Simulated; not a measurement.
# AlGe (doublet): one geometry, many settings at distance Ge1–Al2 = 6.587 Å

Aim: run AlGe (doublet) at one geometry under a spread of methods and options, and see what each costs and gives.

Method: the settings change from run to run; program: unnamed code, Gaussian basis.

34 further runs of the same task are left out: 4 for a known fault of the program, 24 that didn't finish, 6 set aside as unsound or not needed. Runs told in other sessions of the task aren't counted.

## (1) What is computed

The geometry derives from a PBE0/def2-TZVP stationary point (not a proven minimum). One bond is set to the value named and the two fragments are kept rigid. No spin-orbit coupling is included. The filled d shell of Ge may be among the frozen orbitals whatever the setting's name suggests.

2 atoms, charge 0, spin multiplicity 2.

Atoms are counted from 1 here; the program's logs count them from 0.

No contacts short enough for the rule that draws bonds.

Geometry (Å):

```xyz
2

Ge    0.00000    0.00000    0.00000
Al    0.00000    0.00000    6.58700
```

## (2) CCSD(T)/6-31G*

Input file in.yaml:

```yaml
crystal:
  periodic: [false, false, false]
  atoms:
    - {symbol: Ge, position_ang: [0.000000, 0.000000, 0.000000]}
    - {symbol: Al, position_ang: [0.000000, 0.000000, 6.587000]}
basis:
  gaussian: {orbitals: "6-31G*"}
magnetization: {spin_polarized: false, initial_magnetization: 1}
hamiltonian: {xc: {name: B3LYP}}
correlation: {method: ccsd_t, electrons: outside_noble_gas}
scf: {lower_state_search: full}
output: {forces: true}
```

The run is started by

```sh
$ dft run in.yaml --threads 1 --pin off --events-out ev --progress --plain --max-ram 2393MiB
```

The log of the run:

```text
Functional definition: B3LYP
  name "B3LYP"
  cite "Stephens, Devlin, Chabalowski & Frisch, J. Phys. Chem. 98, 11623 (1994) doi:10.1021/j100096a001"
  cite "Becke, Phys. Rev. A 38, 3098 (1988) doi:10.1103/PhysRevA.38.3098"
  cite "Lee, Yang & Parr, Phys. Rev. B 37, 785 (1988) doi:10.1103/PhysRevB.37.785"
  cite "Vosko, Wilk & Nusair, Can. J. Phys. 58, 1200 (1980) doi:10.1139/p80-159"
  parameter a0 = 0.2
  parameter ax = 0.72
  parameter ac = 0.81
  exchange = (1 - a0 - ax)*slater_x + ax*b88_x + a0*exact_x
  correlation = (1 - ac)*vwn_rpa_c + ac*lyp_c
475 factors; integrals over basis functions are off by at most 5.1e-4 eV
mean field evaluation 1: about -63099.8736 eV, gradient 1.3e1 eV
mean field evaluation 2: about -63099.8742 eV, gradient 1.3e1 eV
mean field evaluation 4: about -63076.7010 eV, gradient 3.0e1 eV
mean field evaluation 8: about -63103.9145 eV, gradient 7.6e-2 eV
mean field evaluation 16: about -63103.7051 eV, gradient 4.0e0 eV
mean field evaluation 32: about -63103.7127 eV, gradient 1.2e-4 eV
mean field evaluation 64: about -63103.9144 eV, gradient 1.1e-2 eV
mean field evaluation 96: about -63103.7239 eV, gradient 4.3e-5 eV
mean field evaluation 128: about -63103.7134 eV, gradient 1.5e-1 eV
mean field evaluation 160: about -63103.7136 eV, gradient 8.2e-2 eV
mean field evaluation 192: about -63099.5970 eV, gradient 1.9e1 eV
mean field evaluation 224: about -63103.7588 eV, gradient 7.6e-2 eV
mean field evaluation 256: about -63097.2210 eV, gradient 1.5e1 eV
mean field evaluation 288: about -63103.9144 eV, gradient 2.2e-6 eV
mean field -63103.91438694 eV, -2319.0260803505 hartree, gradient 2.2e-6 eV, S^2 0.750000; 12 other end points of the search recorded, 0 dependent functions left out
mean field evaluation 320: about -63045.9187 eV, gradient 1.1e-1 eV
mean field evaluation 352: about -63045.9205 eV, gradient 2.7e-1 eV
mean field evaluation 384: about -63045.9268 eV, gradient 6.1e-2 eV
unrestricted determinant -63045.93231011 eV, -2316.8952783287 hartree, S^2 1.7649
19 core orbitals not correlated: weight in the atoms' cores, before any rotation towards them, 1.000 or more for the frozen orbitals, at most 0.000 for the correlated occupied ones
reference -63042.44320731 eV, -2316.7670561658 hartree; 4, 3 occupied and 31, 32 virtual orbitals, 475 factors
second order -4.04330738 eV of doubles, -0.28278387 eV of singles
cycle   1  -3.55588915 eV  change    -1.1e0 eV  update   1.6e-1
cycle   2  -4.09780346 eV  change   -5.4e-1 eV  update   1.2e-1
cycle   3  -4.42424166 eV  change   -3.3e-1 eV  update   9.7e-2
cycle   4  -4.64711940 eV  change   -2.2e-1 eV  update   8.2e-2
cycle   5  -4.81170667 eV  change   -1.6e-1 eV  update   7.0e-2
cycle   6  -4.93903618 eV  change   -1.3e-1 eV  update   6.1e-2
cycle   7  -5.04042097 eV  change   -1.0e-1 eV  update   5.4e-2
cycle   8  -5.32731368 eV  change   -2.9e-1 eV  update   5.0e-2
cycle   9  -4.94066104 eV  change    3.9e-1 eV  update   4.1e-2
cycle  10  -5.15545420 eV  change   -2.1e-1 eV  update   6.9e-2
cycle  11  -5.26786279 eV  change   -1.1e-1 eV  update   5.5e-2
cycle  12  -5.04769686 eV  change    2.2e-1 eV  update   4.9e-2
cycle  13  -5.29398535 eV  change   -2.5e-1 eV  update   7.4e-2
cycle  14  -5.41322960 eV  change   -1.2e-1 eV  update   5.5e-2
cycle  15  -5.22068522 eV  change    1.9e-1 eV  update   4.7e-2
cycle  16  -5.51926054 eV  change   -3.0e-1 eV  update   7.4e-2
cycle  17  -5.63552215 eV  change   -1.2e-1 eV  update   4.1e-2
cycle  18  -5.76477278 eV  change   -1.3e-1 eV  update   3.2e-2
cycle  19  -5.83989166 eV  change   -7.5e-2 eV  update   2.5e-2
cycle  20  -5.85591859 eV  change   -1.6e-2 eV  update   1.8e-2
cycle  21  -5.88329966 eV  change   -2.7e-2 eV  update   1.1e-2
cycle  22  -5.84062858 eV  change    4.3e-2 eV  update   4.7e-3
cycle  23  -5.90809860 eV  change   -6.7e-2 eV  update   6.1e-3
cycle  24  -5.80480713 eV  change    1.0e-1 eV  update   6.4e-3
cycle  25  -5.87222429 eV  change   -6.7e-2 eV  update   1.2e-2
cycle  26  -5.87412376 eV  change   -1.9e-3 eV  update   1.8e-3
cycle  27  -5.89293625 eV  change   -1.9e-2 eV  update   1.6e-3
cycle  28  -5.88128365 eV  change    1.2e-2 eV  update   2.4e-3
cycle  29  -5.88351064 eV  change   -2.2e-3 eV  update   2.3e-4
cycle  30  -5.88171908 eV  change    1.8e-3 eV  update   2.7e-4
cycle  31  -5.88218996 eV  change   -4.7e-4 eV  update   8.2e-5
cycle  32  -5.88228220 eV  change   -9.2e-5 eV  update   1.7e-5
cycle  33  -5.88210924 eV  change    1.7e-4 eV  update   2.0e-5
cycle  34  -5.88216629 eV  change   -5.7e-5 eV  update   1.0e-5
cycle  35  -5.88216587 eV  change    4.2e-7 eV  update   2.9e-6
cycle  36  -5.88216831 eV  change   -2.4e-6 eV  update   2.1e-6
cycle  37  -5.88216861 eV  change   -3.0e-7 eV  update   1.4e-6
cycle  38  -5.88216792 eV  change    6.9e-7 eV  update   9.8e-7
cycle  39  -5.88216864 eV  change   -7.2e-7 eV  update   6.0e-7
cycle  40  -5.88216774 eV  change    9.0e-7 eV  update   4.4e-7
cycle  41  -5.88216734 eV  change    4.0e-7 eV  update   2.0e-7
cycle  42  -5.88216709 eV  change    2.5e-7 eV  update   1.0e-7
cycle  43  -5.88216707 eV  change    1.9e-8 eV  update   6.5e-8
cycle  44  -5.88216707 eV  change   -1.2e-9 eV  update   4.4e-8
cycle  45  -5.88216707 eV  change   -1.5e-9 eV  update   3.3e-8
cycle  46  -5.88216709 eV  change   -2.1e-8 eV  update   1.9e-8
cycle  47  -5.88216710 eV  change   -5.1e-9 eV  update   1.2e-8
perturbative correction -0.13726817 eV, -0.0050445123 hartree
WARN: the results are in doubt because among natural orbitals the method converges to other amplitudes
the calculation of the forces begins
Total energy: -63048.46264258 eV, -2316.9882663318 hartree
Atom 0 at     0.000000     0.000000     0.000000 Å, force    -0.000000    -0.000000    -0.015462 eV/Å
Atom 1 at     0.000000     0.000000     6.587000 Å, force     0.000000    -0.000000     0.015462 eV/Å
Dipole moment:    -0.000000     0.000000     0.008437 e Å
In doubt: among natural orbitals the method converges to other amplitudes
```


From the report: correlation -6.0194 eV; T1 0.370; largest double amplitude 0.12. The orbitals are Kohn-Sham ones, so correlation energy and T1 don't compare with those on Hartree-Fock orbitals. The program marks this result as in doubt; its last lines say why.

(Continued in part 2 of 2.)

Timing: 4 timed runs behind this (inputs of 2 atoms) needed 23 to 62 s of wall time each, on one thread of Arm Neoverse V1. Of these: CCSD(T)/6-31G*, 35 s; CCSD/6-31G*, 62 s. Each time covers all that its run computed. The hosts were shared, and the program was a development build.
